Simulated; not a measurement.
# Sn2O3: from a guess to a relaxed structure

Where does this trial cell of Sn2O3 go when cell and atoms are let free?

Computed with an electronic-structure code (DFT PBE, scalar-relativistic, plane waves, PAW, unless a step's input says otherwise).

1 further run of the same task is left out (it didn't finish).

## 1. The system as given

The structure is hexagonal, space group P-6m2 (No. 187). The conventional cell has a = 4.137 Å, b = 4.137 Å, c = 5.131 Å, α = 90.00°, β = 90.00°, γ = 120.00°. Around Sn (site symmetry -6m2) lie 8 O at 2.57 to 2.69 Å. Around Sn (site symmetry -6m2) lie 9 O at 2.39 to 2.73 Å. O (site symmetry 3m) has 5 O at 2.49 to 2.73 Å and 6 Sn at 2.69 to 2.73 Å as nearest neighbours. O (site symmetry -6m2) is surrounded by 5 Sn at 2.39 to 2.57 Å.

Structure file:

```
Sn O
1.0
     4.13675    0.00000    0.00000
    -2.06838    3.58253    0.00000
     0.00000    0.00000    5.13100
Sn O
2 3
Direct
  0.00000 0.00000 0.00000
  0.33333 0.66667 0.50000
  0.66667 0.33333 0.24227
  0.66667 0.33333 0.75773
  0.00000 0.00000 0.50000
```

A structure generator made this guess: species swapped into a database cell of Co3Ge2 (P-6m2, No. 187), with O on the Co sites and Sn on the Ge sites. Its size is a rough estimate.

## 2. A first look at the guess

Contents of input.yaml:

```yaml
crystal:
  lattice:
    - [4.13675261, 0.0, 0.0]
    - [-2.0683763, 3.58253285, 0.0]
    - [0.0, 0.0, 5.13099699]
  atoms:
    - { symbol: Sn, position: [0.0, 0.0, 0.0] }
    - { symbol: Sn, position: [0.33333333, 0.66666667, 0.5] }
    - { symbol: O, position: [0.66666667, 0.33333333, 0.24226978] }
    - { symbol: O, position: [0.66666667, 0.33333333, 0.75773022] }
    - { symbol: O, position: [0.0, 0.0, 0.5] }
basis:
  ecutwfc: 420
kpoints:
  mp_grid: { grid: [6, 6, 4] }
hamiltonian:
  xc: pbe
scf:
  occupations: { method: gaussian, width: 0.1 }
  lower_state_search: "off"
output:
  forces: true
  stress: true
  eigenvalues: true
```

On the command line:

```
dft run input.yaml --threads 1 --pin off --max-ram 2560MiB --backend cpu --events-out ev --progress --plain --runs-dir out
```

The log of the run (excerpt; [...] marks lines left out):

```text
Warning: RAYON_NUM_THREADS=1 ignored (pool sized by the plan → 1); use --threads N
[...]
Pseudopotentials: kind: paw
Pseudopotential: Sn, paw, valence charge 14, recommended cutoff 420 eV (normal), Sn.paw
Pseudopotential: O, paw, valence charge 6, recommended cutoff 420 eV (normal), O.paw
Functional definition: PBE
[...]
Crystal: 5 atoms, lattice volume = 76.042 Å³
Basis set: ecut = 420 eV, 1469 PW (Γ), exchange–correlation on 60×60×72 points (8 copies of the dense FFT grid, shifted against one another)
Bands: 28, of which v1, the nominal top of the filled ones, is band 23 counted from 1 (22 counted from 0)
Symmetry: 12 space group operations
Space group: P-6m2 (ITA 187), of the structure as read, at distance tolerance 4.2e-5 Å
k-points: 21 of 144 (time reversal used)
[...]
SCF iter   1: F=—  HF=-13744.852729 eV  |F-HF|=—  |Δ(HF+E_count)|=         —  Δρ=7.64e-3  dr2=4.02e-2  ethr=1.77e-3  ⟨swp⟩=6.2  Hψ=2639  notcnv=0
[...]
SCF iter   7: F=-13744.843309 eV  HF=-13744.843309 eV  |F-HF|=4.05e-8  |Δ(HF+E_count)|=   6.44e-8  Δρ=7.41e-6  dr2=8.88e-8  ethr=2.17e-10  ⟨swp⟩=5.2  Hψ=2682  notcnv=0
[...]
SCF converged after 7 iterations
Free energy (F): -13744.843309 eV
[...]
E sigma→0 (E₀):  -13744.836296 eV
Entropy (-TS):   -0.014026 eV (-2.805 meV/atom)
Fermi energy:    8.917242 eV
[...]
--- Forces (eV/Å), atoms counted from 1 ---
  atom   1  Sn     0.00000000    -0.00000000     0.00000000
  atom   2  Sn    -0.00000000     0.00000000     0.00000000
  atom   3  O      0.00000000     0.00000000    -0.23782771
  atom   4  O      0.00000000     0.00000000     0.23782771
  atom   5  O      0.00000000     0.00000000    -0.00000000
[...]
--- Stress (GPa, compression-positive) ---
      -16.688633       0.000000       0.000000
        0.000000     -16.688633      -0.000000
        0.000000      -0.000000       4.294083
  P = ⅓ Tr σ = -9.6944 GPa (-96.944 kbar)
--- Band table (eV; the first three rows and the last of 21) ---
  k-point 0: bands = ["-12.5541", "-12.4355", "-12.4355", "-12.3044", "-12.3044", "-12.0629", "-12.0629", "-12.0437", "-12.0170", "-12.0170", "-9.1019", "-7.4139", "-7.2269", "2.9000", "4.0045", "5.0400", "5.4920", "5.4920", "6.4576", "6.4576", "7.2638", "7.2638", "8.4448", "9.0836", [...]
[...]
```

It took 4.1 s on 1 thread of Arm Neoverse V1, shared host; peak memory 0.27 GiB.

The probe gives pressure -9.7 GPa, largest force 0.24 eV/Å, gap on this mesh none (metal). A cheap, loose relaxation comes first.

## 3. Rough relaxation on the coarse mesh

Changes to input.yaml since step 2:

```diff
@@ -24 +24,6 @@
   eigenvalues: true
+relax:
+  adjacent_minimum: "off"
+  f_tol: 0.04
+  max_steps: 70
+  cell: { stress_tol: 0.4 }
```

On the command line:

```
dft run input.yaml --threads 1 --pin off --max-ram 2560MiB --backend cpu --events-out ev --progress --plain --runs-dir out
```

The log of the run:

```text
Warning: RAYON_NUM_THREADS=1 ignored (pool sized by the plan → 1); use --threads N
Engine: dft, aarch64-unknown-linux-gnu
[... 4 set-up lines as earlier in the session ...]
  parameter kappa = 0.804
  parameter beta = 0.06672455060314922
  exchange = pbe_x(kappa = kappa, mu = beta*pi^2/3)
  correlation = pbe_c(beta = beta)
Crystal: 5 atoms, lattice volume = 76.042 Å³
Basis set: ecut = 420 eV, 1469 PW (Γ), exchange–correlation on 60×60×72 points (8 copies of the dense FFT grid, shifted against one another)
Bands: 28, of which v1, the nominal top of the filled ones, is band 23 counted from 1 (22 counted from 0)
[... 2 set-up lines as earlier in the session ...]
k-points: 21 of 144 (time reversal used)
Non-local potential: Sn, projectors of the file, l = 0: 2, l = 1: 2, l = 2: 2, l = 3: 2
Non-local potential: O, projectors of the file, l = 0: 2, l = 1: 2, l = 2: 1
PAW form: soft (Blöchl's): semilocal exchange-correlation on the pseudo side does not see the compensation charge
PAW one-centre angular grid: Sn, 590 points (default); XC on 64 Gauss nodes
PAW one-centre angular grid: O, 110 points (default); XC on 64 Gauss nodes
Initial density: superposition of atomic densities (neutral atoms: chi_scale 0, normalization atom), corrected by the library's trained network
Initial wavefunctions: pseudopotential atomic-orbital guess
Functional: x = pbe(κ = 0.804, μ = 0.2195149727645171), c = pbe(β = 0.06672455060314922)
SCF iter   1: F=—  HF=-13744.852729 eV  |F-HF|=—  |Δ(HF+E_count)|=         —  Δρ=7.64e-3  dr2=4.02e-2  ethr=1.77e-3  ⟨swp⟩=6.2  Hψ=2639  notcnv=0
preconditioner: auto → Kerker (q_TF=auto, 2.509 Å⁻¹)  [metal: Δε(μ)=0.057 eV  Ē_g=15.939 eV  σ=0.100 eV  W_gap=0.31  n_scr=22 (ndim 8)  ℏωp=28.9 eV  f_vac=0.002  D(μ)=2.31/eV (n_scr^D=20)]
SCF iter   2: F=—  HF=-13744.846016 eV  |F-HF|=—  |Δ(HF+E_count)|=   6.71e-3  Δρ=3.92e-3  dr2=1.25e-2  ethr=8.74e-5  ⟨swp⟩=1.0  Hψ=756  notcnv=0  defer=1
SCF iter   3: F=—  HF=-13744.843678 eV  |F-HF|=—  |Δ(HF+E_count)|=   2.34e-3  Δρ=8.45e-4  dr2=1.07e-3  ethr=2.71e-5  ⟨swp⟩=1.8  Hψ=729  notcnv=0  defer=1
SCF iter   4: F=—  HF=-13744.843417 eV  |F-HF|=—  |Δ(HF+E_count)|=   2.61e-4  Δρ=3.74e-4  dr2=2.24e-4  ethr=2.33e-6  ⟨swp⟩=2.7  Hψ=1057  notcnv=0  defer=1
SCF iter   5: F=—  HF=-13744.843361 eV  |F-HF|=—  |Δ(HF+E_count)|=   5.58e-5  Δρ=7.49e-5  dr2=7.02e-6  ethr=4.87e-7  ⟨swp⟩=2.0  Hψ=766  notcnv=0  defer=1
SCF iter   6: F=—  HF=-13744.843309 eV  |F-HF|=—  |Δ(HF+E_count)|=   5.20e-5  Δρ=2.32e-5  dr2=8.46e-7  ethr=1.53e-8  ⟨swp⟩=2.2  Hψ=955  notcnv=0  defer=1
SCF iter   7: F=-13744.843309 eV  HF=-13744.843309 eV  |F-HF|=4.05e-8  |Δ(HF+E_count)|=   6.45e-8  Δρ=7.41e-6  dr2=8.88e-8  ethr=2.17e-10  ⟨swp⟩=5.1  Hψ=2676  notcnv=0
SCF 1 converged in 7 iterations: F = -13744.843309 eV  dr2 = 8.88e-8
relax step   1: F+E_penalty+E_count = -13744.84330908 eV  Δ(F+E_penalty+E_count) = +0.000e0 eV  max|allowed force component| = 2.378e-1 eV/Å  Δτ_max = 0.0000 Å  P = -9.694 GPa  Ω = 76.042 Å³  (7 SCF iters, dr2 threshold 1.00e-7 eV, accepted)
Crystal: 5 atoms, lattice volume = 70.078 Å³
Basis set: ecut = 420 eV, 1385 PW (Γ), exchange–correlation on 60×60×72 points (8 copies of the dense FFT grid, shifted against one another)
Initial density: handed on by an earlier stage of this run
Initial wavefunctions: those handed on with the density
iter 1 solved again at ethr=1.51e-3 eV; its pass at ethr=3.10e-3 eV (dr2=6.95e-1 eV) is discarded
SCF iter   1: F=—  HF=-13745.724877 eV  |F-HF|=—  |Δ(HF+E_count)|=         —  Δρ=3.31e-2  dr2=6.93e-1  ethr=1.51e-3  ⟨swp⟩=1.0  Hψ=3220  notcnv=0
preconditioner: auto → Kerker (q_TF=auto, 2.543 Å⁻¹)  [metal: Δε(μ)=0.021 eV  Ē_g=16.452 eV  σ=0.100 eV  W_gap=0.12  n_scr=22 (ndim 8)  ℏωp=30.1 eV  f_vac=0.000  D(μ)=3.31/eV (n_scr^D=22)]
SCF iter   2: F=—  HF=-13745.642335 eV  |F-HF|=—  |Δ(HF+E_count)|=   8.25e-2  Δρ=1.11e-2  dr2=1.06e-1  ethr=1.51e-3  ⟨swp⟩=1.9  Hψ=663  notcnv=0
SCF iter   3: F=—  HF=-13745.631175 eV  |F-HF|=—  |Δ(HF+E_count)|=   1.12e-2  Δρ=4.50e-3  dr2=1.22e-2  ethr=2.31e-4  ⟨swp⟩=1.3  Hψ=685  notcnv=0
SCF iter   4: F=—  HF=-13745.630209 eV  |F-HF|=—  |Δ(HF+E_count)|=   9.65e-4  Δρ=4.65e-3  dr2=1.24e-2  ethr=2.65e-5  ⟨swp⟩=2.1  Hψ=790  notcnv=0
SCF iter   5: F=—  HF=-13745.629181 eV  |F-HF|=—  |Δ(HF+E_count)|=   1.03e-3  Δρ=2.05e-3  dr2=2.61e-3  ethr=2.65e-5  ⟨swp⟩=1.0  Hψ=585  notcnv=0
SCF iter   6: F=—  HF=-13745.628890 eV  |F-HF|=—  |Δ(HF+E_count)|=   2.91e-4  Δρ=1.86e-4  dr2=3.64e-5  ethr=5.67e-6  ⟨swp⟩=1.0  Hψ=577  notcnv=0
SCF iter   7: F=—  HF=-13745.628864 eV  |F-HF|=—  |Δ(HF+E_count)|=   2.62e-5  Δρ=1.24e-4  dr2=9.69e-6  ethr=7.92e-8  ⟨swp⟩=2.0  Hψ=766  notcnv=0
SCF iter   8: F=-13745.628863 eV  HF=-13745.628863 eV  |F-HF|=9.88e-8  |Δ(HF+E_count)|=   8.91e-7  Δρ=1.64e-5  dr2=2.09e-7  ethr=1.09e-9  ⟨swp⟩=6.3  Hψ=2330  notcnv=0
SCF 2 converged in 8 iterations: F = -13745.628863 eV  dr2 = 2.09e-7
relax step   2: F+E_penalty+E_count = -13745.62886276 eV  Δ(F+E_penalty+E_count) = -7.856e-1 eV  max|allowed force component| = 1.681e-1 eV/Å  Δτ_max = 0.0291 Å  P = -5.192 GPa  Ω = 70.078 Å³  energy of the carried Pulay correction = +2.069e-2 eV  (8 SCF iters, dr2 threshold 5.00e-7 eV, accepted)
Crystal: 5 atoms, lattice volume = 66.882 Å³
Basis set: ecut = 420 eV, 1303 PW (Γ), exchange–correlation on 60×60×72 points (8 copies of the dense FFT grid, shifted against one another)
iter 1 solved again at ethr=8.60e-4 eV; its pass at ethr=3.10e-3 eV (dr2=3.96e-1 eV) is discarded
SCF iter   1: F=—  HF=-13746.601217 eV  |F-HF|=—  |Δ(HF+E_count)|=         —  Δρ=2.13e-2  dr2=3.95e-1  ethr=8.60e-4  ⟨swp⟩=1.0  Hψ=3642  notcnv=0
preconditioner: auto → Resta (q_TF=auto, 2.563 Å⁻¹)  ε∞=4.3  [insulator: Δε(μ)=0.144 eV  Ē_g=16.848 eV  σ=0.100 eV  W_gap=0.67  n_scr=22 (ndim 8)  ℏωp=30.8 eV  f_vac=0.000  D(μ)=0.59/eV (n_scr^D=2)  ε∞_Penn≈4.3]
SCF iter   2: F=—  HF=-13746.536045 eV  |F-HF|=—  |Δ(HF+E_count)|=   6.52e-2  Δρ=9.64e-3  dr2=9.34e-2  ethr=8.60e-4  ⟨swp⟩=2.0  Hψ=691  notcnv=0
preconditioner: auto → Kerker (q_TF=auto, 2.563 Å⁻¹)  [metal: Δε(μ)=0.064 eV  Ē_g=16.862 eV  σ=0.100 eV  W_gap=0.34  n_scr=22 (ndim 8)  ℏωp=30.8 eV  f_vac=0.000  D(μ)=0.97/eV (n_scr^D=2)]
SCF iter   3: F=—  HF=-13746.520002 eV  |F-HF|=—  |Δ(HF+E_count)|=   1.60e-2  Δρ=1.66e-3  dr2=1.85e-3  ethr=2.03e-4  ⟨swp⟩=2.0  Hψ=800  notcnv=0  defer=1
SCF iter   4: F=—  HF=-13746.519948 eV  |F-HF|=—  |Δ(HF+E_count)|=   5.41e-5  Δρ=4.95e-4  dr2=2.78e-4  ethr=4.02e-6  ⟨swp⟩=2.0  Hψ=923  notcnv=0  defer=2
SCF iter   5: F=—  HF=-13746.519846 eV  |F-HF|=—  |Δ(HF+E_count)|=   1.01e-4  Δρ=1.22e-4  dr2=1.35e-5  ethr=6.03e-7  ⟨swp⟩=2.0  Hψ=748  notcnv=0  defer=2
SCF iter   6: F=—  HF=-13746.519845 eV  |F-HF|=—  |Δ(HF+E_count)|=   1.33e-6  Δρ=4.53e-5  dr2=2.11e-6  ethr=2.94e-8  ⟨swp⟩=2.0  Hψ=1047  notcnv=0  defer=2
SCF iter   7: F=-13746.519844 eV  HF=-13746.519845 eV  |F-HF|=2.65e-7  |Δ(HF+E_count)|=   3.75e-7  Δρ=1.63e-5  dr2=3.15e-7  ethr=1.09e-9  ⟨swp⟩=7.7  Hψ=2545  notcnv=0
SCF 3 converged in 7 iterations: F = -13746.519844 eV  dr2 = 3.15e-7
relax step   3: F+E_penalty+E_count = -13746.51984440 eV  Δ(F+E_penalty+E_count) = -8.910e-1 eV  max|allowed force component| = 1.725e-2 eV/Å  Δτ_max = 0.0229 Å  P = -2.410 GPa  Ω = 66.882 Å³  energy of the carried Pulay correction = +3.249e-2 eV  (7 SCF iters, dr2 threshold 5.00e-7 eV, accepted)
[... from here on, the SCF cycles and remarks between the steps are left out ...]
relax step   4: F+E_penalty+E_count = -13746.97848666 eV  Δ(F+E_penalty+E_count) = -4.586e-1 eV  max|allowed force component| = 8.779e-2 eV/Å  Δτ_max = 0.0127 Å  P = +2.563 GPa  Ω = 64.750 Å³  energy of the carried Pulay correction = +4.066e-2 eV  (6 SCF iters, dr2 threshold 5.00e-7 eV, accepted)
relax step   5: F+E_penalty+E_count = -13747.11749040 eV  Δ(F+E_penalty+E_count) = -1.390e-1 eV  max|allowed force component| = 1.528e-1 eV/Å  Δτ_max = 0.0316 Å  P = +0.237 GPa  Ω = 65.953 Å³  energy of the carried Pulay correction = +3.602e-2 eV  (6 SCF iters, dr2 threshold 5.00e-7 eV, accepted)
relax step   6: F+E_penalty+E_count = -13747.12708396 eV  Δ(F+E_penalty+E_count) = -9.594e-3 eV  max|allowed force component| = 1.235e-1 eV/Å  Δτ_max = 0.0276 Å  P = -0.183 GPa  Ω = 66.296 Å³  energy of the carried Pulay correction = +3.472e-2 eV  (6 SCF iters, dr2 threshold 5.00e-7 eV, accepted)
relax step   7: F+E_penalty+E_count = -13747.12988124 eV  Δ(F+E_penalty+E_count) = -2.797e-3 eV  max|allowed force component| = 9.906e-3 eV/Å  Δτ_max = 0.0152 Å  P = -0.121 GPa  Ω = 66.206 Å³  energy of the carried Pulay correction = +3.506e-2 eV  (6 SCF iters, dr2 threshold 5.00e-7 eV, accepted)
relax step   8: F+E_penalty+E_count = -13747.25419005 eV  Δ(F+E_penalty+E_count) = -1.243e-1 eV  max|allowed force component| = 4.171e-2 eV/Å  Δτ_max = 0.0000 Å  P = +1.615 GPa  Ω = 66.206 Å³  stress off target by 5.41e0 GPa  SCF on the basis re-selected at this cell (its energy is not comparable with the rows above)  (6 SCF iters)
relax step   9: F+E_penalty+E_count = -13747.28629258 eV  Δ(F+E_penalty+E_count) = -3.210e-2 eV  max|allowed force component| = 4.524e-2 eV/Å  Δτ_max = 0.0029 Å  P = +0.495 GPa  Ω = 67.119 Å³  energy of the carried Pulay correction = -4.024e-3 eV  (6 SCF iters, dr2 threshold 5.00e-7 eV, accepted)
relax step  10: F+E_penalty+E_count = -13747.28663022 eV  Δ(F+E_penalty+E_count) = -3.376e-4 eV  max|allowed force component| = 4.452e-4 eV/Å  Δτ_max = 0.0050 Å  P = -0.060 GPa  Ω = 67.507 Å³  energy of the carried Pulay correction = -5.619e-3 eV  (6 SCF iters, dr2 threshold 5.00e-7 eV, accepted)
iter 1 solved again at ethr=4.78e-8 eV; its pass at ethr=3.10e-3 eV (dr2=2.20e-5 eV) is discarded
SCF iter   1: F=—  HF=-13747.295073 eV  |F-HF|=—  |Δ(HF+E_count)|=         —  Δρ=3.48e-4  dr2=1.08e-5  ethr=4.78e-8  ⟨swp⟩=3.4  Hψ=4131  notcnv=0
preconditioner: auto → Resta (q_TF=auto, 2.559 Å⁻¹)  ε∞=4.1  [insulator: Δε(μ)=0.198 eV  Ē_g=17.303 eV  σ=0.100 eV  W_gap=0.56  n_scr=22 (ndim 8)  ℏωp=30.7 eV  f_vac=0.000  D(μ)=0.23/eV (n_scr^D=0)  ε∞_Penn≈4.1]
SCF iter   2: F=—  HF=-13747.295141 eV  |F-HF|=—  |Δ(HF+E_count)|=   6.79e-5  Δρ=1.72e-4  dr2=2.26e-6  ethr=2.35e-8  ⟨swp⟩=2.0  Hψ=810  notcnv=0
SCF iter   3: F=—  HF=-13747.295164 eV  |F-HF|=—  |Δ(HF+E_count)|=   2.32e-5  Δρ=2.18e-5  dr2=4.33e-8  ethr=4.92e-9  ⟨swp⟩=2.0  Hψ=862  notcnv=0
iter 4 did not close the SCF: its close was put off for the readings that it lacked (scf_convergence_deferred on its scf_iter line)
SCF iter   4: F=-13747.295165 eV  HF=-13747.295165 eV  |F-HF|=1.07e-9  |Δ(HF+E_count)|=   2.89e-7  Δρ=1.79e-6  dr2=9.97e-10  ethr=9.42e-11  ⟨swp⟩=2.0  Hψ=860  notcnv=0
iter 5 did not close the SCF: its close was put off for the readings that it lacked (scf_convergence_deferred on its scf_iter line)
SCF iter   5: F=-13747.295165 eV  HF=-13747.295165 eV  |F-HF|=3.82e-11  |Δ(HF+E_count)|=   1.30e-9  Δρ=3.97e-7  dr2=8.08e-11  ethr=2.17e-12  ⟨swp⟩=2.1  Hψ=868  notcnv=0
SCF iter   6: F=-13747.295165 eV  HF=-13747.295165 eV  |F-HF|=0.00e0  |Δ(HF+E_count)|=  4.91e-11  Δρ=7.90e-8  dr2=5.68e-12  ethr=1.00e-12  ⟨swp⟩=2.9  Hψ=1581  notcnv=0
SCF 11 converged in 6 iterations: F = -13747.295165 eV  dr2 = 5.68e-12
relax step  11: F+E_penalty+E_count = -13747.29516464 eV  Δ(F+E_penalty+E_count) = -8.534e-3 eV  max|allowed force component| = 1.440e-3 eV/Å  Δτ_max = 0.0000 Å  P = +0.123 GPa  Ω = 67.507 Å³  stress off target by 3.97e-1 GPa  SCF on the basis re-selected at this cell (its energy is not comparable with the rows above)  (6 SCF iters)
basis re-selected at this cell: Δ(F+E_penalty+E_count) = -8.534e-3 eV, ΔP = +0.184 GPa vs the last step (what re-selecting the basis moved, of the pressure what is left beyond the Pulay correction that the steps carried, after the strain that the cell walked since its last selection, with what the two solves' SCF thresholds leave and, on support functions, any second-order correction that the steps lacked; it is no measure of the basis error at this ecutwfc). This SCF's stress stands 3.97e-1 GPa from its target on what of the cell is left free (relax.cell.stress_tol is 4.00e-1 GPa) and its largest allowed force component is 1.44e-3 eV/Å (relax.f_tol is 4.00e-2 eV/Å): within both
SCF converged after 6 iterations
Free energy (F): -13747.295165 eV
Harris-Foulkes:  -13747.295165 eV  (|F-HF|=0.00e0)
Internal energy: -13747.294013 eV  (E = F + TS)
E sigma→0 (E₀):  -13747.294589 eV
Entropy (-TS):   -0.001151 eV (-0.230 meV/atom)
Fermi energy:    11.366921 eV
--- Per-component energies (eV) ---
  E_band       = -108.277767
  E_kinetic    = 895.010058
  E_local      = -2341.211848  (includes V_loc(G=0)·N_el)
  E_nonlocal   = 81.342777
  E_hartree    = 1275.590075
  E_xc         = -984.397345
  E_vxc        = -472.138113  (∫ρ·V_xc dr)
  E_paw        = -8749.841626  (= ΣΔE_a)
  E_vpaw       = -822.467969  (= ΣTr[D̂ρ^β])
  E_aug_tail   = 0.007166  (compensation charges beyond the density's cutoff)
  E_ewald      = -3923.793270
  E_smearing   = -0.001151  (= −TS)
  E_closure    = -0.000000  (closes the sum)
  Σ components = -13747.295165   (vs F -13747.295165, Δ=0.00e0)
--- Forces (eV/Å), atoms counted from 1 ---
  atom   1  Sn     0.00000000     0.00000000     0.00000000
  atom   2  Sn     0.00000000     0.00000000    -0.00000000
  atom   3  O      0.00000000     0.00000000     0.00143976
  atom   4  O      0.00000000     0.00000000    -0.00143976
  atom   5  O      0.00000000     0.00000000    -0.00000000
  max |Σ_I F_I| component: 1.77e-16 eV/Å
--- Stress (GPa, compression-positive) ---
       -0.013334      -0.000000       0.000000
       -0.000000      -0.013334       0.000000
        0.000000       0.000000       0.397110
  P = ⅓ Tr σ = 0.1235 GPa (1.235 kbar)
--- Band table (eV; the first three rows and the last of 21) ---
  k-point 0: bands = ["-11.6418", "-11.1003", "-11.1003", "-10.9680", "-10.9680", "-9.9671", "-9.9671", "-9.9608", "-9.8827", "-9.8827", "-8.7365", "-6.1806", "-6.0227", "3.5905", "6.3529", "6.4217", "6.4217", "7.2015", "8.6371", "8.6371", "9.0182", "9.0182", "9.1280", "12.3410", "13.4385", "17.0205", "17.0205", "18.7617"]
  k-point 1: bands = ["-11.6415", "-11.1003", "-11.1003", "-10.9681", "-10.9681", "-9.9670", "-9.9670", "-9.9577", "-9.8827", "-9.8827", "-8.7189", "-6.4261", "-5.7997", "3.7123", "6.3422", "6.4266", "6.4266", "6.8618", "8.6812", "8.6812", "8.9553", "8.9553", "9.5766", "11.6352", "14.1995", "17.2518", "17.2518", "17.3357"]
  k-point 2: bands = ["-11.6411", "-11.1004", "-11.1004", "-10.9681", "-10.9681", "-9.9669", "-9.9669", "-9.9546", "-9.8827", "-9.8827", "-8.7005", "-6.5620", "-5.6872", "3.8512", "6.3439", "6.4316", "6.4316", "6.5435", "8.7695", "8.7695", "8.8481", "8.8481", "10.2475", "10.8587", "15.0533", "16.2355", "17.6278", "17.6278"]
  k-point 20: bands = ["-11.5890", "-11.0973", "-11.0380", "-11.0192", "-10.9697", "-9.9834", "-9.9555", "-9.9190", "-9.9185", "-9.8926", "-7.4213", "-5.8918", "-5.8487", "1.9131", "4.0901", "4.4266", "6.1119", "7.3698", "7.4573", "8.0775", "8.8083", "9.4640", "11.3781", "12.9371", "13.2636", "15.6110", "15.6474", "16.4950"]
--- Relaxed structure (9 steps of the walk, 9 accepted, 2 SCFs on fresh bases) ---
  F+E_penalty+E_count = -13747.29516464 eV   max|allowed force component| = 1.440e-3 eV/Å   (the final SCF, on the basis selected at the relaxed cell)
  cell:  # Å, volume = 67.5071 Å³
    - [3.524367905006965, -2.4594105770872936e-9, 5.7442927774300075e-18]
    - [-1.7621839503735706, 3.0521921392482794, -2.872146385243503e-18]
    - [7.124900067044106e-18, 2.5657702610547207e-33, 6.275617157529463]
  atoms:
    - { symbol: Sn, position: [-4.218847481995066e-17, 3.70074342231036e-17, -2.5023466175491886e-35] }
    - { symbol: Sn, position: [0.33333333333333337, 0.666666666666667, 0.5] }
    - { symbol: O, position: [0.6666666666666666, 0.3333333333333335, 0.24190726152444586] }
    - { symbol: O, position: [0.6666666666666666, 0.3333333333333335, 0.7580927384755543] }
    - { symbol: O, position: [-4.218847481995065e-17, 3.700743422310361e-17, 0.5] }
```

Wall time 53 s (1 thread of Arm Neoverse V1, shared host); peak memory 0.3 GiB.

Relaxation path:

```
step  E - E(step 1) (eV/cell)  largest force component (eV/Å)  pressure (GPa)  volume (Å³)
   1                   0.0000                          0.2378           -9.69        76.04
   2                  -0.7856                          0.1681           -5.19        70.08
   3                  -1.6765                          0.0172           -2.41        66.88
   4                  -2.1352                          0.0878            2.56        64.75
   5                  -2.2742                          0.1528            0.24        65.95
   6                  -2.2838                          0.1235           -0.18        66.30
   7                  -2.2866                          0.0099           -0.12        66.21
   8                  -2.4109                          0.0417            1.61        66.21
   9                  -2.4430                          0.0452            0.49        67.12
  10                  -2.4433                          0.0004           -0.06        67.51
  11                  -2.4519                          0.0014            0.12        67.51
```

Step 1 is the start. Steps 8, 11 each repeat the geometry before them on a plane-wave basis chosen anew, so the energy can jump there without any move.

|  | before | after | change |
| --- | --- | --- | --- |
| a (Å) | 4.137 | 3.524 | -14.8 % |
| b (Å) | 4.137 | 3.524 | -14.8 % |
| c (Å) | 5.131 | 6.276 | +22.3 % |
| volume (Å³/atom) | 15.21 | 13.50 | -11.2 % |
| shortest distance (Å) | 2.388 | 2.035 | -14.8 % |
| space group (0.01 Å) | P-6m2 | P-6m2 | same |

The run keeps the 12 symmetry operations of the start, so it could not have lowered the symmetry.

[end of part 1 of 2]
